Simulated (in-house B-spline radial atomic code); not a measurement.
# Rf²⁺: starting-point dependence of G0W0 and RPA

Aim: see how far the highest quasi-particle level and the RPA correlation energy of Rf²⁺ depend on the orbitals that they are built on.

The numbers are computed with an in-house B-spline radial atomic code, version 1 (RPA, second order, AC-SOSEX and G0W0 (contour deformation) on a scalar-relativistic mean field, all electrons; no spin-orbit coupling, Breit or QED terms, no two-electron picture change), except any that are marked as measured or tabulated.

### Step 1. The atom as given

- element: rutherfordium (Z = 104)
- charge: +2
- electrons: 102
- configuration: [Rn] 5f14 7s2
- next ion, run as well: [Rn] 5f14 7s1
- Hamiltonian: scalar-relativistic (spin-free one-electron X2C), finite nucleus
- starts: Hartree-Fock, LDA (VWN5), PBE, PBE0, r2SCAN, HSE06, B3LYP, SCAN, TPSS, BHandHLYP, CAM-B3LYP, LC-ωPBE, ωB97X, PBEsol, BLYP, r2SCAN0, exchange-only LDA

Outer shells as boxes (Hund's rule):

Rf2+
```
[Rn] core
5f [↑↓][↑↓][↑↓][↑↓][↑↓][↑↓][↑↓]
7s [↑↓]
```

### Step 2. The run with the Hartree-Fock start

Settings of the run:

```ini
Z = 104
electrons = 102.0
configuration = [Rn] 5f14 7s2
hamiltonian = x2c
method = hf
lmax = 9
rms_radius = 5.953235317554127
spin_polarised = False
box_radius = 17.55
intervals = 68
```

On the command line:

```
$ python run_gw.py task.json out
```

One command runs all members of the session, one after another, from task.json.

Main fields of the result record, rounded:

```text
{
  "status": "converged",
  "energies [hartree]": {
    "mean_field": -38516.11867,
    "exx_total": -38516.11868,
    "exchange": -604.8944004,
    "rpa": -9.401507,
    "rpa_summed": -9.0882582,
    "direct_second_order": -10.601526,
    "second_order_exchange": 2.5627845,
    "sosex": 2.428398
  },
  "rpa_by_multipole [hartree]": [-1.77789, -3.12873, -1.51581, -1.0862, -0.641821, -0.43537, -0.262111, -0.141837, -0.0644197, -0.0240299, -0.00804505, -0.00171012, -0.000282145],
  "polarisability [bohr^3: independent particles, RPA]": [31.4464, 18.8403],
  "gap [hartree]": 0.3650673,
  "levels [hartree]": [
    {"name": "7s", "occ": 1, "e": -0.8177129, "sx": -0.4342612, "vxc": -0.4342612, "sc": -0.05582538, "z": 0.9632815, "qp": -0.8743009, "tail": -0.0007626123},
    {"name": "5f", "occ": 1, "e": -1.707231, "sx": -2.327081, "vxc": -2.327081, "sc": 0.05363235, "z": 0.9340614, "qp": -1.660355, "tail": -0.006756181},
    {"name": "6p", "occ": 1, "e": -2.220979, "sx": -1.3741, "vxc": -1.3741, "sc": -0.01096274, "z": 0.8861092, "qp": -2.234978, "tail": -0.003036083},
    {"name": "6d", "occ": 0, "e": -0.4526456, "sx": -0.2828035, "vxc": -0.2828035, "sc": -0.06174188, "z": 0.9543063, "qp": -0.5159648, "tail": -0.001577268}
  ],
  "ion_energies [hartree]": {
    "mean_field": -38515.30744,
    "exx_total": -38515.30743,
    "exchange": -604.7179809,
    "rpa": -9.3460525,
    "rpa_summed": -9.0331077,
    "direct_second_order": -10.513051,
    "second_order_exchange": 2.5473745,
    "sosex": 2.417286
  }
}
```

Run time: 34 s. Hardware: 1 thread, shared host.

In the record, exx_total is the Hartree-Fock functional on the start's orbitals, rpa_summed the RPA energy up to lmax and rpa the same with the tail beyond it, gap the smallest same-spin excitation energy of the start. For a level, e is the start's value, sx and sc the exchange and correlation self-energies, vxc the start's own term, z the quasi-particle weight, and qp = e + sx − vxc + sc + tail. Deeper levels of weight under 0.85 meet poles of the self-energy and are not shown.

The 7s level moves from -22.25 to -23.79 eV (weight 0.96).

The largest part of the RPA energy comes from multipole 1 (34 % of the sum).

### Step 3. The run with the LDA (VWN5) start

The settings differ from step 2 so:

```diff
@@ -4,3 +4,3 @@
 hamiltonian = x2c
-method = hf
+method = lda,vwn
 lmax = 9
```

Results of the run:

```text
{
  "status": "converged",
  "energies [hartree]": {
    "mean_field": -38506.70828,
    "exx_total": -38515.99784,
    "exchange": -604.402406,
    "rpa": -10.02148,
    "rpa_summed": -9.7021793,
    "direct_second_order": -11.669515,
    "second_order_exchange": 2.7921938,
    "sosex": 2.5894257
  },
  "rpa_by_multipole [hartree]": [-1.9058, -3.37691, -1.62185, -1.15241, -0.671909, -0.455015, -0.271267, -0.14624, -0.066031, -0.0245525, -0.00818116, -0.00173242, -0.000284436],
  "polarisability [bohr^3: independent particles, RPA]": [48.4386, 23.1205],
  "gap [hartree]": 0.07451818,
  "levels [hartree]": [
    {"name": "7s", "occ": 1, "e": -0.7559257, "sx": -0.4634293, "vxc": -0.4038352, "sc": -0.07109078, "z": 0.9125843, "qp": -0.8874497, "tail": -0.0008391758},
    {"name": "6d", "occ": 0, "e": -0.6814075, "sx": -0.3460208, "vxc": -0.5876424, "sc": -0.06238103, "z": 0.7085566, "qp": -0.5036492, "tail": -0.001482443}
  ],
  "ion_energies [hartree]": {
    "mean_field": -38505.82075,
    "exx_total": -38515.18901,
    "exchange": -604.2217617,
    "rpa": -9.9405809,
    "rpa_summed": -9.6216242,
    "direct_second_order": -11.512148,
    "second_order_exchange": 2.7670664,
    "sosex": 2.575374
  }
}
```

Wall time 37 s (1 thread, shared host).

The 7s level moves from -20.57 to -24.15 eV (weight 0.91).

### Step 4. The run with the PBE start

The settings differ from step 3 so:

```diff
@@ -4,3 +4,3 @@
 hamiltonian = x2c
-method = lda,vwn
+method = pbe,pbe
 lmax = 9
```

Results of the run:

```text
{
  "status": "converged",
  "energies [hartree]": {
    "mean_field": -38528.87029,
    "exx_total": -38516.01417,
    "exchange": -604.6592947,
    "rpa": -10.013675,
    "rpa_summed": -9.694262,
    "direct_second_order": -11.654146,
    "second_order_exchange": 2.7899359,
    "sosex": 2.5883112
  },
  "rpa_by_multipole [hartree]": [-1.90094, -3.37521, -1.62067, -1.15223, -0.671794, -0.45502, -0.271306, -0.146285, -0.0660485, -0.024558, -0.00818569, -0.00173366, -0.000284727],
  "polarisability [bohr^3: independent particles, RPA]": [49.8506, 23.8486],
  "gap [hartree]": 0.07573902,
  "levels [hartree]": [
    {"name": "7s", "occ": 1, "e": -0.7428501, "sx": -0.4587454, "vxc": -0.3853616, "sc": -0.06906244, "z": 0.9132474, "qp": -0.8861223, "tail": -0.0008259372},
    {"name": "6d", "occ": 0, "e": -0.6671111, "sx": -0.343812, "vxc": -0.5695889, "sc": -0.05756288, "z": 0.6411248, "qp": -0.5002286, "tail": -0.001330947}
  ],
  "ion_energies [hartree]": {
    "mean_field": -38527.99655,
    "exx_total": -38515.20455,
    "exchange": -604.4794693,
    "rpa": -9.9336048,
    "rpa_summed": -9.614531,
    "direct_second_order": -11.498958,
    "second_order_exchange": 2.7650725,
    "sosex": 2.574338
  }
}
```

It took 38 s on 1 thread, shared host.

The 7s level moves from -20.21 to -24.11 eV (weight 0.91).

### Step 5. The run with the PBE0 start

The settings differ from step 4 so:

```diff
@@ -4,3 +4,3 @@
 hamiltonian = x2c
-method = pbe,pbe
+method = pbe0
 lmax = 9
```

Results of the run:

```text
{
  "status": "converged",
  "energies [hartree]": {
    "mean_field": -38527.32433,
    "exx_total": -38516.06098,
    "exchange": -604.736684,
    "rpa": -9.8415999,
    "rpa_summed": -9.5237025,
    "direct_second_order": -11.334819,
    "second_order_exchange": 2.7169022,
    "sosex": 2.5414518
  },
  "rpa_by_multipole [hartree]": [-1.86722, -3.30636, -1.58786, -1.13422, -0.66391, -0.449809, -0.268937, -0.145151, -0.0656416, -0.0244272, -0.00815142, -0.001728, -0.000284172],
  "polarisability [bohr^3: independent particles, RPA]": [42.4901, 21.9002],
  "gap [hartree]": 0.1485995,
  "levels [hartree]": [
    {"name": "7s", "occ": 1, "e": -0.769464, "sx": -0.454135, "vxc": -0.4079865, "sc": -0.0664247, "z": 0.9341033, "qp": -0.8828579, "tail": -0.000820621},
    {"name": "6d", "occ": 0, "e": -0.6208645, "sx": -0.3312693, "vxc": -0.509561, "sc": -0.08873919, "z": 0.8117956, "qp": -0.5329198, "tail": -0.001607744}
  ],
  "ion_energies [hartree]": {
    "mean_field": -38526.45979,
    "exx_total": -38515.25074,
    "exchange": -604.5575782,
    "rpa": -9.7698655,
    "rpa_summed": -9.4522967,
    "direct_second_order": -11.206173,
    "second_order_exchange": 2.6938191,
    "sosex": 2.5270584
  }
}
```

Wall time 39 s (1 thread, shared host).

Highest level 7s: -20.94 eV in the start, -24.02 eV after G0W0, weight 0.93.

### Step 6. The run with the r2SCAN start

The settings differ from step 5 so:

```diff
@@ -4,3 +4,3 @@
 hamiltonian = x2c
-method = pbe0
+method = r2scan
 lmax = 9
```

Results of the run:

```text
{
  "status": "converged",
  "energies [hartree]": {
    "mean_field": -38526.94114,
    "exx_total": -38516.06018,
    "exchange": -604.7363338,
    "rpa": -9.9083807,
    "rpa_summed": -9.592509,
    "direct_second_order": -11.487945,
    "second_order_exchange": 2.7510254,
    "sosex": 2.5590386
  },
  "rpa_by_multipole [hartree]": [-1.88142, -3.34227, -1.60227, -1.13953, -0.66442, -0.449891, -0.268318, -0.144705, -0.0653056, -0.0242824, -0.00809539, -0.00171542, -0.000281201],
  "polarisability [bohr^3: independent particles, RPA]": [47.9965, 23.1282],
  "gap [hartree]": 0.08366697,
  "levels [hartree]": [
    {"name": "7s", "occ": 1, "e": -0.7448807, "sx": -0.4531747, "vxc": -0.3813276, "sc": -0.06851245, "z": 0.9237227, "qp": -0.886026, "tail": -0.0007857161}
  ],
  "ion_energies [hartree]": {
    "mean_field": -38526.08436,
    "exx_total": -38515.25054,
    "exchange": -604.5626132,
    "rpa": -9.830493,
    "rpa_summed": -9.5149268,
    "direct_second_order": -11.339125,
    "second_order_exchange": 2.7255282,
    "sosex": 2.5446994
  }
}
```

Wall time 36 s (1 thread, shared host).

G0W0 moves 7s down by 3.84 eV, to -24.11 eV.

### Step 7. The run with the HSE06 start

The settings differ from step 6 so:

```diff
@@ -4,3 +4,3 @@
 hamiltonian = x2c
-method = r2scan
+method = hse06
 lmax = 9
```

Results of the run:

```text
{
  "status": "converged",
  "energies [hartree]": {
    "mean_field": -38526.98611,
    "exx_total": -38516.06316,
    "exchange": -604.7353932,
    "rpa": -9.8573093,
    "rpa_summed": -9.5393233,
    "direct_second_order": -11.369544,
    "second_order_exchange": 2.7266141,
    "sosex": 2.5468669
  },
  "rpa_by_multipole [hartree]": [-1.86852, -3.31368, -1.59238, -1.13568, -0.664405, -0.450117, -0.269063, -0.14522, -0.0656636, -0.0244352, -0.00815327, -0.00172865, -0.000284285],
  "polarisability [bohr^3: independent particles, RPA]": [45.4888, 22.8227],
  "gap [hartree]": 0.1213893,
  "levels [hartree]": [
    {"name": "7s", "occ": 1, "e": -0.7583794, "sx": -0.4553564, "vxc": -0.3978256, "sc": -0.06744262, "z": 0.9268425, "qp": -0.8841723, "tail": -0.0008194681},
    {"name": "6d", "occ": 0, "e": -0.6369902, "sx": -0.3297552, "vxc": -0.5235176, "sc": -0.09717307, "z": 0.6949138, "qp": -0.5417745, "tail": -0.001373665}
  ],
  "ion_energies [hartree]": {
    "mean_field": -38526.12035,
    "exx_total": -38515.25312,
    "exchange": -604.5563548,
    "rpa": -9.78254,
    "rpa_summed": -9.4648841,
    "direct_second_order": -11.232858,
    "second_order_exchange": 2.7019263,
    "sosex": 2.5320449
  }
}
```

Run time: 45 s. Hardware: 1 thread, shared host.

The 7s level moves from -20.64 to -24.06 eV (weight 0.93).

### Step 8. The run with the B3LYP start

The settings differ from step 7 so:

```diff
@@ -4,3 +4,3 @@
 hamiltonian = x2c
-method = hse06
+method = b3lyp
 lmax = 9
```

Results of the run:

```text
{
  "status": "converged",
  "energies [hartree]": {
    "mean_field": -38527.85269,
    "exx_total": -38516.04828,
    "exchange": -604.6956515,
    "rpa": -9.8768562,
    "rpa_summed": -9.5587608,
    "direct_second_order": -11.398858,
    "second_order_exchange": 2.7304455,
    "sosex": 2.5505644
  },
  "rpa_by_multipole [hartree]": [-1.87583, -3.32031, -1.59384, -1.13762, -0.665424, -0.450743, -0.269346, -0.145331, -0.0657014, -0.0244465, -0.00815479, -0.00172847, -0.000284097],
  "polarisability [bohr^3: independent particles, RPA]": [43.7124, 22.2386],
  "gap [hartree]": 0.1355374,
  "levels [hartree]": [
    {"name": "7s", "occ": 1, "e": -0.7700595, "sx": -0.4559691, "vxc": -0.4093145, "sc": -0.06728775, "z": 0.9304507, "qp": -0.884828, "tail": -0.000826124},
    {"name": "6d", "occ": 0, "e": -0.6345221, "sx": -0.3325472, "vxc": -0.5226199, "sc": -0.09339258, "z": 0.755523, "qp": -0.5393486, "tail": -0.00150666}
  ],
  "ion_energies [hartree]": {
    "mean_field": -38526.97502,
    "exx_total": -38515.23811,
    "exchange": -604.5143662,
    "rpa": -9.8034917,
    "rpa_summed": -9.4857383,
    "direct_second_order": -11.265667,
    "second_order_exchange": 2.7065004,
    "sosex": 2.5358947
  }
}
```

Wall time 40 s (1 thread, shared host).

The 7s level moves from -20.95 to -24.08 eV (weight 0.93).

### Step 9. The run with the SCAN start

The settings differ from step 8 so:

```diff
@@ -4,3 +4,3 @@
 hamiltonian = x2c
-method = b3lyp
+method = scan,scan
 lmax = 9
```

Results of the run:

```text
{
  "status": "converged",
  "energies [hartree]": {
    "mean_field": -38528.32172,
    "exx_total": -38516.02956,
    "exchange": -604.6864168,
    "rpa": -9.9502908,
    "rpa_summed": -9.6334242,
    "direct_second_order": -11.571082,
    "second_order_exchange": 2.7718747,
    "sosex": 2.571914
  },
  "rpa_by_multipole [hartree]": [-1.88646, -3.35909, -1.61111, -1.14417, -0.66682, -0.451478, -0.269168, -0.145123, -0.065508, -0.0243614, -0.00811834, -0.00172127, -0.000282708],
  "polarisability [bohr^3: independent particles, RPA]": [45.7, 22.0819],
  "gap [hartree]": 0.07163873,
  "levels [hartree]": [
    {"name": "7s", "occ": 1, "e": -0.7515554, "sx": -0.4687437, "vxc": -0.4026324, "sc": -0.07002593, "z": 0.9210701, "qp": -0.8885274, "tail": -0.0008348118},
    {"name": "6d", "occ": 0, "e": -0.6799166, "sx": -0.3569934, "vxc": -0.5947118, "sc": -0.06006353, "z": 0.7367635, "qp": -0.503816, "tail": -0.001554264}
  ],
  "ion_energies [hartree]": {
    "mean_field": -38527.45452,
    "exx_total": -38515.22142,
    "exchange": -604.5097943,
    "rpa": -9.8722739,
    "rpa_summed": -9.5556979,
    "direct_second_order": -11.419722,
    "second_order_exchange": 2.7489196,
    "sosex": 2.5589532
  }
}
```

Wall time 32 s (1 thread, shared host).

G0W0 moves 7s down by 3.73 eV, to -24.18 eV.

### Step 10. The run with the TPSS start

The settings differ from step 9 so:

```diff
@@ -4,3 +4,3 @@
 hamiltonian = x2c
-method = scan,scan
+method = tpss,tpss
 lmax = 9
```

Results of the run:

```text
{
  "status": "converged",
  "energies [hartree]": {
    "mean_field": -38526.30121,
    "exx_total": -38516.04132,
    "exchange": -604.6508679,
    "rpa": -9.9934802,
    "rpa_summed": -9.6746804,
    "direct_second_order": -11.622345,
    "second_order_exchange": 2.7832591,
    "sosex": 2.5830273
  },
  "rpa_by_multipole [hartree]": [-1.89609, -3.36854, -1.61808, -1.14991, -0.670519, -0.454105, -0.270803, -0.146017, -0.0659168, -0.0245106, -0.00816979, -0.00173077, -0.000284016],
  "polarisability [bohr^3: independent particles, RPA]": [49.7474, 23.8715],
  "gap [hartree]": 0.07393149,
  "levels [hartree]": [
    {"name": "7s", "occ": 1, "e": -0.7373636, "sx": -0.4583037, "vxc": -0.3790728, "sc": -0.06834212, "z": 0.9138935, "qp": -0.8857557, "tail": -0.0008190702},
    {"name": "6d", "occ": 0, "e": -0.6634321, "sx": -0.3455499, "vxc": -0.5668883, "sc": -0.05649754, "z": 0.6359584, "qp": -0.4999059, "tail": -0.00131465}
  ],
  "ion_energies [hartree]": {
    "mean_field": -38525.43888,
    "exx_total": -38515.23164,
    "exchange": -604.4730857,
    "rpa": -9.9144892,
    "rpa_summed": -9.5960135,
    "direct_second_order": -11.469776,
    "second_order_exchange": 2.7601572,
    "sosex": 2.5698179
  }
}
```

Wall time 33 s (1 thread, shared host).

G0W0 moves 7s down by 4.04 eV, to -24.10 eV.

### Step 11. The run with the BHandHLYP start

The settings differ from step 10 so:

```diff
@@ -4,3 +4,3 @@
 hamiltonian = x2c
-method = tpss,tpss
+method = bhandhlyp
 lmax = 9
```

Results of the run:

```text
{
  "status": "converged",
  "energies [hartree]": {
    "mean_field": -38526.12255,
    "exx_total": -38516.09094,
    "exchange": -604.7921282,
    "rpa": -9.6865692,
    "rpa_summed": -9.3702857,
    "direct_second_order": -11.066906,
    "second_order_exchange": 2.6592778,
    "sosex": 2.50067
  },
  "rpa_by_multipole [hartree]": [-1.837, -3.24333, -1.56152, -1.11722, -0.656269, -0.444747, -0.26657, -0.143998, -0.0652179, -0.0242904, -0.00811382, -0.00172171, -0.000283415],
  "polarisability [bohr^3: independent particles, RPA]": [37.4964, 20.5263],
  "gap [hartree]": 0.2223494,
  "levels [hartree]": [
    {"name": "7s", "occ": 1, "e": -0.7955668, "sx": -0.4493508, "vxc": -0.4283387, "sc": -0.06309326, "z": 0.947371, "qp": -0.880482, "tail": -0.0008098036},
    {"name": "5f", "occ": 1, "e": -1.527787, "sx": -2.315305, "vxc": -2.13153, "sc": 0.07293574, "z": 0.8980909, "qp": -1.645194, "tail": -0.006567159},
    {"name": "6d", "occ": 0, "e": -0.5732174, "sx": -0.3162503, "vxc": -0.4426388, "sc": -0.07595815, "z": 0.9122922, "qp": -0.5244993, "tail": -0.001712258}
  ],
  "ion_energies [hartree]": {
    "mean_field": -38525.25918,
    "exx_total": -38515.28005,
    "exchange": -604.6112812,
    "rpa": -9.6214032,
    "rpa_summed": -9.305452,
    "direct_second_order": -10.955624,
    "second_order_exchange": 2.639424,
    "sosex": 2.487394
  }
}
```

It took 37 s on 1 thread, shared host.

The 7s level moves from -21.65 to -23.96 eV (weight 0.95).

### Step 12. The run with the CAM-B3LYP start

The settings differ from step 11 so:

```diff
@@ -4,3 +4,3 @@
 hamiltonian = x2c
-method = bhandhlyp
+method = camb3lyp
 lmax = 9
```

Results of the run:

```text
{
  "status": "converged",
  "energies [hartree]": {
    "mean_field": -38529.50376,
    "exx_total": -38516.04659,
    "exchange": -604.7178983,
    "rpa": -9.8076572,
    "rpa_summed": -9.4899526,
    "direct_second_order": -11.253902,
    "second_order_exchange": 2.6949636,
    "sosex": 2.5291197
  },
  "rpa_by_multipole [hartree]": [-1.86666, -3.28695, -1.5798, -1.13043, -0.663133, -0.449084, -0.268721, -0.145011, -0.0655925, -0.0244139, -0.00814524, -0.00172701, -0.000283803],
  "polarisability [bohr^3: independent particles, RPA]": [34.9514, 19.2197],
  "gap [hartree]": 0.2462865,
  "levels [hartree]": [
    {"name": "7s", "occ": 1, "e": -0.8190812, "sx": -0.4574971, "vxc": -0.4597939, "sc": -0.06399998, "z": 0.9504012, "qp": -0.8816257, "tail": -0.0008413524},
    {"name": "5f", "occ": 1, "e": -1.47618, "sx": -2.308267, "vxc": -2.064821, "sc": 0.07818648, "z": 0.8879094, "qp": -1.647958, "tail": -0.006517802},
    {"name": "6d", "occ": 0, "e": -0.5727947, "sx": -0.3261493, "vxc": -0.4529041, "sc": -0.07561542, "z": 0.9194679, "qp": -0.5234425, "tail": -0.00178725}
  ],
  "ion_energies [hartree]": {
    "mean_field": -38528.62759,
    "exx_total": -38515.23648,
    "exchange": -604.5359528,
    "rpa": -9.7427005,
    "rpa_summed": -9.4253345,
    "direct_second_order": -11.142047,
    "second_order_exchange": 2.6756215,
    "sosex": 2.5160651
  }
}
```

Run time: 40 s. Hardware: 1 thread, shared host.

The 7s level moves from -22.29 to -23.99 eV (weight 0.95).

### Step 13. The run with the LC-ωPBE start

The settings differ from step 12 so:

```diff
@@ -4,3 +4,3 @@
 hamiltonian = x2c
-method = camb3lyp
+method = lc_wpbe
 lmax = 9
```

Results of the run:

```text
{
  "status": "converged",
  "energies [hartree]": {
    "mean_field": -38528.45932,
    "exx_total": -38516.02532,
    "exchange": -604.6893505,
    "rpa": -9.8158654,
    "rpa_summed": -9.4975427,
    "direct_second_order": -11.23867,
    "second_order_exchange": 2.6891193,
    "sosex": 2.5284174
  },
  "rpa_by_multipole [hartree]": [-1.87193, -3.28239, -1.58105, -1.13182, -0.665008, -0.450158, -0.269451, -0.145363, -0.0657376, -0.0244651, -0.00816005, -0.00173001, -0.000284132],
  "polarisability [bohr^3: independent particles, RPA]": [29.7075, 17.0372],
  "gap [hartree]": 0.3399874,
  "levels [hartree]": [
    {"name": "7s", "occ": 1, "e": -0.8555661, "sx": -0.4628088, "vxc": -0.5028219, "sc": -0.06180855, "z": 0.9603648, "qp": -0.8782222, "tail": -0.0008606564},
    {"name": "5f", "occ": 1, "e": -1.515486, "sx": -2.309124, "vxc": -2.109054, "sc": 0.06915312, "z": 0.9038374, "qp": -1.653052, "tail": -0.006648399},
    {"name": "6p", "occ": 1, "e": -2.10631, "sx": -1.374634, "vxc": -1.259223, "sc": 3.477138e-05, "z": 0.8747937, "qp": -2.224779, "tail": -0.003092879},
    {"name": "6d", "occ": 0, "e": -0.5155788, "sx": -0.3246479, "vxc": -0.3956153, "sc": -0.06889473, "z": 0.944864, "qp": -0.5153255, "tail": -0.001819409}
  ],
  "ion_energies [hartree]": {
    "mean_field": -38527.60067,
    "exx_total": -38515.21602,
    "exchange": -604.5099844,
    "rpa": -9.7553801,
    "rpa_summed": -9.4373775,
    "direct_second_order": -11.136916,
    "second_order_exchange": 2.6722635,
    "sosex": 2.5165669
  }
}
```

It took 41 s on 1 thread, shared host.

Highest level 7s: -23.28 eV in the start, -23.90 eV after G0W0, weight 0.96.

(Part 1 of 2 ends here.)
